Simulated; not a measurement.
# ThAs: pressure against volume, part 2 of 2

How stiff is ThAs, and at what volume does the pressure vanish? The cell is scaled evenly, atoms carried along, and solved with LAPW, PAW and all-electron datasets made for the crystal.

DFT PBE; a database cell (COD). «Crystal datasets» are all-electron PAW datasets made for this crystal. The steps go on from the part before.

**7. Volume × 1.02, LAPW**

input.yaml reads:

```yaml
crystal:
  lattice:
    - [0.0, 3.0057754108, 3.0057754108]
    - [3.0057754108, 0.0, 3.0057754108]
    - [3.0057754108, 3.0057754108, 0.0]
  atoms:
    - { symbol: Th, position: [0.0, 0.0, 0.0] }
    - { symbol: As, position: [0.5, 0.5, 0.5] }
kpoints:
  mp_grid: { grid: [10, 10, 10] }
scf:
  occupations: { method: fermi_dirac, width: 0.08 }
hamiltonian:
  xc: pbe
  pseudopotentials: { kind: all_electron, lapw: { basis_error: 0.00025 } }
output:
  forces: true
  stress: true
  eigenvalues: true
```

The program printed, cut to the lines that bear on the results:

```text
LAPW: plane waves up to 7.602 Å⁻¹, error target 2.5e-4 eV per atom; small_component_spin mean_spin; As in spheres of 1.476 Å, 23 of its electrons in bands, Dirac shells []; Th in spheres of 1.530 Å, 44 of its electrons in bands, Dirac shells []
[...]
Pseudopotentials: kind: all_electron
Pseudopotential: Th, LAPW, valence charge 44, Koelling and Harmon's equation, gaussian nucleus
Pseudopotential: As, LAPW, valence charge 23, Koelling and Harmon's equation, gaussian nucleus
Functional definition: PBE
[...]
Crystal: 2 atoms, lattice volume = 54.312 Å³
Basis set: ecut = 220.1594260770037 eV, 411 PW (Γ), exchange–correlation at level 2
Bands: 41, of which v1, the nominal top of the filled ones, is band 34 counted from 1 (33 counted from 0)
Symmetry: 48 space group operations
Space group: Fm-3m (ITA 225), of the structure as read, at distance tolerance 3.8e-5 Å
k-points: 47 of 1000
[...]
SCF iter   1: F=—  HF=-780829.661468 eV  |F-HF|=—  |Δ(HF+E_count)|=         —  Δρ=2.23e-2  dr2=5.68e-1  ethr=8.47e-4  ⟨swp⟩=2.0  Hψ=11700  notcnv=0
[...]
the basis was enlarged: its passes take 230.3 KiB over the memory plan, 1 of 1 planned eigensolver slots
[...]
SCF iter  10: F=-780829.523077 eV  HF=-780829.523077 eV  |F-HF|=2.50e-8  |Δ(HF+E_count)|=   8.70e-8  Δρ=6.29e-6  dr2=4.85e-8  ethr=2.75e-10  ⟨swp⟩=3.0  Hψ=6026  notcnv=0
[...]
SCF converged after 10 iterations
Free energy (F): -780829.523077 eV
[...]
E sigma→0 (E₀):  -780829.508700 eV
Entropy (-TS):   -0.028755 eV (-14.377 meV/atom)
Fermi energy:    17.092977 eV
[...]
--- Forces (eV/Å), atoms counted from 1 ---
  atom   1  Th     0.00000000     0.00000000    -0.00000000
  atom   2  As     0.00000000    -0.00000000     0.00000000
[...]
--- Stress (GPa, compression-positive) ---
        0.028661       0.000000       0.000000
        0.000000       0.028661      -0.000000
        0.000000      -0.000000       0.028661
  P = ⅓ Tr σ = 0.0287 GPa (0.287 kbar)
--- Band table (eV; the first three rows and the last of 47) ---
[...]
```

Wall time 40 s (1 thread, shared host).

Read from it: pressure 0.03 GPa; no gap.

**8. Volume × 1.02, PAW**

Edit input.yaml of step 7 so:

```diff
@@ -14,3 +14,3 @@
   xc: pbe
-  pseudopotentials: { kind: all_electron, lapw: { basis_error: 0.00025 } }
+  pseudopotentials: { kind: paw }
 output:
@@ -19 +19,2 @@
   eigenvalues: true
+  efg: { contact_densities: true }
```

The program printed, cut to the lines that bear on the results:

```text
Th: output.efg is read without spin–orbit coupling, which moves field gradients at and beside such atoms by some per cent and up to a factor of two; PAW files take it under magnetization.noncollinear and magnetization.spin_orbit
[...]
[... 4 set-up lines as earlier in the session ...]
[...]
Crystal: 2 atoms, lattice volume = 54.312 Å³
Basis set: ecut = 420 eV, 1067 PW (Γ), exchange–correlation on 60×60×60 points (8 copies of the dense FFT grid, shifted against one another)
Bands: 18, of which v1, the nominal top of the filled ones, is band 14 counted from 1 (13 counted from 0)
[... 2 set-up lines as earlier in the session ...]
k-points: 47 of 1000
[...]
  atom   1  Th    -0.00000000     0.00000000     0.00000000
  atom   2  As     0.00000000     0.00000000     0.00000000
[...]
--- Stress (GPa, compression-positive) ---
       -0.012884      -0.000000      -0.000000
        0.000000      -0.012884       0.000000
       -0.000000       0.000000      -0.012884
  P = ⅓ Tr σ = -0.0129 GPa (-0.129 kbar)
--- PAW observables at the nuclei: V_zz in 10²¹ V/m², potentials from the cell's mean, atoms counted from 1 ---
  atom   1  Th V_zz =    +0.000000   η = 0.0000   by run symmetry: forbidden
            electrostatic potential = -20417.968563 V   contact ρ = 31074640.895838 e/Å³
  atom   2  As V_zz =    +0.000000   η = 0.0000   by run symmetry: forbidden
            electrostatic potential = -4522.260112 V   contact ρ = 235490.275570 e/Å³
--- Band table (eV; the first three rows and the last of 47) ---
  k-point 0: bands = ["-26.2725", "-21.5598", "-21.5598", "-21.5416", "-21.5416", "-21.5416", "-4.0122", "-4.0122", "-4.0122", "2.0387", "12.0497", "12.0497", "12.0497", "13.7793", "13.7793", "13.7793", "14.6706", "14.9028"]
[...]
```

Run time: 8.6 s. Hardware: 1 thread, shared host.

This run gives: pressure -0.01 GPa; no gap.

**9. Volume × 1.06, LAPW**

input.yaml reads:

```yaml
crystal:
  lattice:
    - [0.0, 3.0445638878, 3.0445638878]
    - [3.0445638878, 0.0, 3.0445638878]
    - [3.0445638878, 3.0445638878, 0.0]
  atoms:
    - { symbol: Th, position: [0.0, 0.0, 0.0] }
    - { symbol: As, position: [0.5, 0.5, 0.5] }
kpoints:
  mp_grid: { grid: [10, 10, 10] }
scf:
  occupations: { method: fermi_dirac, width: 0.08 }
hamiltonian:
  xc: pbe
  pseudopotentials: { kind: all_electron, lapw: { basis_error: 0.00025 } }
output:
  forces: true
  stress: true
  eigenvalues: true
```

The program printed, cut to the lines that bear on the results:

```text
LAPW: plane waves up to 7.469 Å⁻¹, error target 2.5e-4 eV per atom; small_component_spin mean_spin; As in spheres of 1.495 Å, 23 of its electrons in bands, Dirac shells []; Th in spheres of 1.550 Å, 30 of its electrons in bands, Dirac shells []
[...]
[... 1 set-up line as earlier in the session ...]
Pseudopotential: Th, LAPW, valence charge 30, Koelling and Harmon's equation, gaussian nucleus
[... 2 set-up lines as earlier in the session ...]
[...]
Crystal: 2 atoms, lattice volume = 56.442 Å³
Basis set: ecut = 212.52712917413228 eV, 411 PW (Γ), exchange–correlation at level 2
Bands: 32, of which v1, the nominal top of the filled ones, is band 27 counted from 1 (26 counted from 0)
[... 2 set-up lines as earlier in the session ...]
k-points: 47 of 1000
[...]
SCF iter   1: F=—  HF=-780829.645524 eV  |F-HF|=—  |Δ(HF+E_count)|=         —  Δρ=2.22e-2  dr2=6.11e-1  ethr=1.15e-3  ⟨swp⟩=2.0  Hψ=9665  notcnv=0
[...]
the basis was enlarged: its passes take 230.3 KiB over the memory plan, 1 of 1 planned eigensolver slots
[...]
SCF iter  10: F=-780829.499160 eV  HF=-780829.499160 eV  |F-HF|=4.02e-8  |Δ(HF+E_count)|=   5.25e-8  Δρ=6.46e-6  dr2=5.19e-8  ethr=2.70e-10  ⟨swp⟩=3.0  Hψ=4777  notcnv=0
[...]
SCF converged after 10 iterations
Free energy (F): -780829.499160 eV
[...]
E sigma→0 (E₀):  -780829.484102 eV
Entropy (-TS):   -0.030116 eV (-15.058 meV/atom)
Fermi energy:    16.398613 eV
[...]
--- Forces (eV/Å), atoms counted from 1 ---
  atom   1  Th     0.00000000     0.00000000     0.00000000
  atom   2  As     0.00000000    -0.00000000    -0.00000000
[...]
--- Stress (GPa, compression-positive) ---
       -3.499750       0.000000       0.000000
        0.000000      -3.499750       0.000000
        0.000000       0.000000      -3.499750
  P = ⅓ Tr σ = -3.4997 GPa (-34.997 kbar)
--- Band table (eV; the first three rows and the last of 47) ---
[...]
```

Run time: 33 s. Hardware: 1 thread, shared host.

This run gives: pressure -3.50 GPa; no gap.

**10. Volume × 1.06, PAW**

Edit input.yaml of step 9 so:

```diff
@@ -14,3 +14,3 @@
   xc: pbe
-  pseudopotentials: { kind: all_electron, lapw: { basis_error: 0.00025 } }
+  pseudopotentials: { kind: paw }
 output:
@@ -19 +19,2 @@
   eigenvalues: true
+  efg: { contact_densities: true }
```

The program printed, cut to the lines that bear on the results:

```text
Th: output.efg is read without spin–orbit coupling, which moves field gradients at and beside such atoms by some per cent and up to a factor of two; PAW files take it under magnetization.noncollinear and magnetization.spin_orbit
[...]
[... 4 set-up lines as earlier in the session ...]
[...]
Crystal: 2 atoms, lattice volume = 56.442 Å³
Basis set: ecut = 420 eV, 1067 PW (Γ), exchange–correlation on 60×60×60 points (8 copies of the dense FFT grid, shifted against one another)
Bands: 18, of which v1, the nominal top of the filled ones, is band 14 counted from 1 (13 counted from 0)
[... 2 set-up lines as earlier in the session ...]
k-points: 47 of 1000
[...]
  atom   1  Th    -0.00000000     0.00000000     0.00000000
  atom   2  As     0.00000000    -0.00000000     0.00000000
[...]
--- Stress (GPa, compression-positive) ---
       -3.536419       0.000000       0.000000
        0.000000      -3.536419      -0.000000
       -0.000000      -0.000000      -3.536419
  P = ⅓ Tr σ = -3.5364 GPa (-35.364 kbar)
--- PAW observables at the nuclei: V_zz in 10²¹ V/m², potentials from the cell's mean, atoms counted from 1 ---
  atom   1  Th V_zz =    +0.000000   η = 0.0000   by run symmetry: forbidden
            electrostatic potential = -20417.051258 V   contact ρ = 31074633.465071 e/Å³
  atom   2  As V_zz =    -0.000000   η = 0.0000   by run symmetry: forbidden
            electrostatic potential = -4521.508433 V   contact ρ = 235490.491935 e/Å³
--- Band table (eV; the first three rows and the last of 47) ---
  k-point 0: bands = ["-26.9885", "-22.1495", "-22.1495", "-22.1330", "-22.1330", "-22.1330", "-4.7170", "-4.7170", "-4.7170", "1.5779", "11.4934", "11.4934", "11.4934", "13.2189", "13.2189", "13.2189", "14.0491", "14.2737"]
[...]
```

Run time: 8.6 s. Hardware: 1 thread, shared host.

This run gives: pressure -3.54 GPa; no gap.

**11. Volume × 1.06, crystal datasets**

Edit input.yaml of step 10 so:

```diff
@@ -14,3 +14,3 @@
   xc: pbe
-  pseudopotentials: { kind: paw }
+  pseudopotentials: { kind: all_electron, datasets: crystal }
 output:
```

The program printed, cut to the lines that bear on the results:

```text
[...]
Th: output.efg is read without spin–orbit coupling, which moves field gradients at and beside such atoms by some per cent and up to a factor of two; PAW files take it under magnetization.noncollinear and magnetization.spin_orbit
[...]
[... 4 set-up lines as earlier in the session ...]
[...]
Crystal: 2 atoms, lattice volume = 56.442 Å³
Basis set: ecut = 300 eV, 645 PW (Γ), exchange–correlation on 50×50×50 points (8 copies of the dense FFT grid, shifted against one another)
Bands: 18, of which v1, the nominal top of the filled ones, is band 14 counted from 1 (13 counted from 0)
[... 1 set-up line as earlier in the session ...]
[...]
  atom   1  Th    -0.00000000     0.00000000     0.00000000
  atom   2  As     0.00000000    -0.00000000    -0.00000000
[...]
--- Stress (GPa, compression-positive) ---
       -3.500760       0.000000       0.000000
       -0.000000      -3.500760       0.000000
        0.000000       0.000000      -3.500760
  P = ⅓ Tr σ = -3.5008 GPa (-35.008 kbar)
--- PAW observables at the nuclei: V_zz in 10²¹ V/m², potentials from the cell's mean, atoms counted from 1 ---
  atom   1  Th V_zz =    -0.000000   η = 0.0000   by run symmetry: forbidden
            electrostatic potential = -20417.228745 V   contact ρ = 31047096.241250 e/Å³
  atom   2  As V_zz =    -0.000000   η = 0.0000   by run symmetry: forbidden
            electrostatic potential = -4521.436416 V   contact ρ = 235561.830133 e/Å³
--- Band table (eV; the first three rows and the last of 47) ---
  k-point 0: bands = ["-23.6640", "-18.8413", "-18.8413", "-18.8250", "-18.8250", "-18.8250", "-1.3970", "-1.3970", "-1.3970", "4.8951", "14.8118", "14.8118", "14.8118", "16.5351", "16.5351", "16.5351", "17.3730"]
[...]
```

Run time: 21 s. Hardware: 1 thread, shared host.

In short: pressure -3.50 GPa; no gap.

**12. The equation of state**

The rows at scale 1 come from earlier runs of the unscaled cell with the same settings.

| method | volume (Å³/atom) | F above the lowest (meV/atom) | pressure (GPa) |
| --- | --- | --- | --- |
| LAPW | 25.040 | 59.8 | 9.70 |
| LAPW | 26.091 | 14.2 | 4.39 |
| LAPW | 26.624 | 3.5 | 2.09 |
| LAPW | 27.156 | 0.0 | 0.03 |
| LAPW | 28.221 | 12.0 | -3.50 |
| PAW | 25.040 | 59.2 | 9.65 |
| PAW | 26.091 | 13.9 | 4.34 |
| PAW | 26.624 | 3.3 | 2.05 |
| PAW | 27.156 | 0.0 | -0.01 |
| PAW | 28.221 | 12.2 | -3.54 |
| crystal datasets | 25.040 | – | 9.69 |
| crystal datasets | 26.624 | – | 2.09 |
| crystal datasets | 28.221 | – | -3.50 |

**13. Outcome**

This closing draws on all 2 parts.

| quantity | value |
| --- | --- |
| equilibrium volume (LAPW) | 27.164 Å³/atom |
| bulk modulus (LAPW) | 100 GPa |
| its pressure derivative (LAPW) | 4.4 |
| equilibrium volume (PAW) | 27.153 Å³/atom |
| bulk modulus (PAW) | 100 GPa |
| its pressure derivative (PAW) | 4.4 |

**Reading.** A third-order Birch-Murnaghan fit to the LAPW pressures puts zero pressure at 27.16 Å³/atom, +2.0 % from the given cell, with a bulk modulus of 100 GPa. PAW's volume lies -0.04 % and its modulus less than 0.1 % from LAPW's. No thermal or zero-point expansion is included. Spin-orbit coupling is left out, though the cell holds Th; in elements this heavy it can shift bands and gaps by tenths of an eV.
